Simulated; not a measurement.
HfB:

```xyz
2
Lattice="0.0000 2.3100 2.3100 2.3100 0.0000 2.3100 2.3100 2.3100 0.0000" Properties=species:S:1:pos:R:3 pbc="T T T"
Hf    2.3100    2.3100    2.3100
B     0.0000    0.0000    0.0000
```

```yaml
Program: an electronic-structure code
Task: relaxation of cell and atoms
Functional: B3LYP
Potentials_or_basis: built-in PAW
Cutoff: "420 eV (not typed: the program's choice for these potentials)"
k_mesh: 5 × 5 × 5
Occupations: fermi-dirac, width 0.05 eV
Spin: no spin polarisation
```

At the start: volume 12.33 Å³/atom.

Question: How do energy, volume and symmetry change on relaxing?

Answer: It ends after 7 steps and the volume is 14.42 Å³/atom (+17.0 %); space group Fm-3m (No. 225, to 0.05 Å).

The path:
```tsv
step	energy change (eV)	largest force (eV/Å)	volume (Å³)
1	0.0000	0.0000	24.65
2	-0.4026	0.0000	28.44
3	-0.4047	0.0000	28.73
4	-0.4048	0.0000	28.80
5	-0.4107	0.0000	28.80
6	-0.4107	0.0000	28.83
7	-0.4107	0.0000	28.83
```

Final structure:
```
Hf B
1.0
     0.00000    2.43385    2.43385
     2.43385    0.00000    2.43385
     2.43385    2.43385    0.00000
Hf B
1 1
Direct
  0.50000 0.50000 0.50000
  0.00000 0.00000 0.00000
```

Caveat: the k mesh is coarse (spacing up to 0.47 Å⁻¹), so the values aren't converged, least of all with exact exchange; the volume moved by over 15 %; the plane-wave basis is chosen anew once the cell has moved, so the energies of steps on either side of that aren't comparable; the volume moved by +17 % from the deposited cell, more than functionals usually miss; the PAW data sets come from PBE, with cores solved anew for the run's functional, which leaves a small shift of forces and pressure.

Run time: the B3LYP cell relaxation behind this (2 atoms in its input) needed 79 s of wall time on one NVIDIA H100 GPU, with 2 threads of AMD EPYC 7R13 (Zen 3). The host was shared, and the program was a development build.
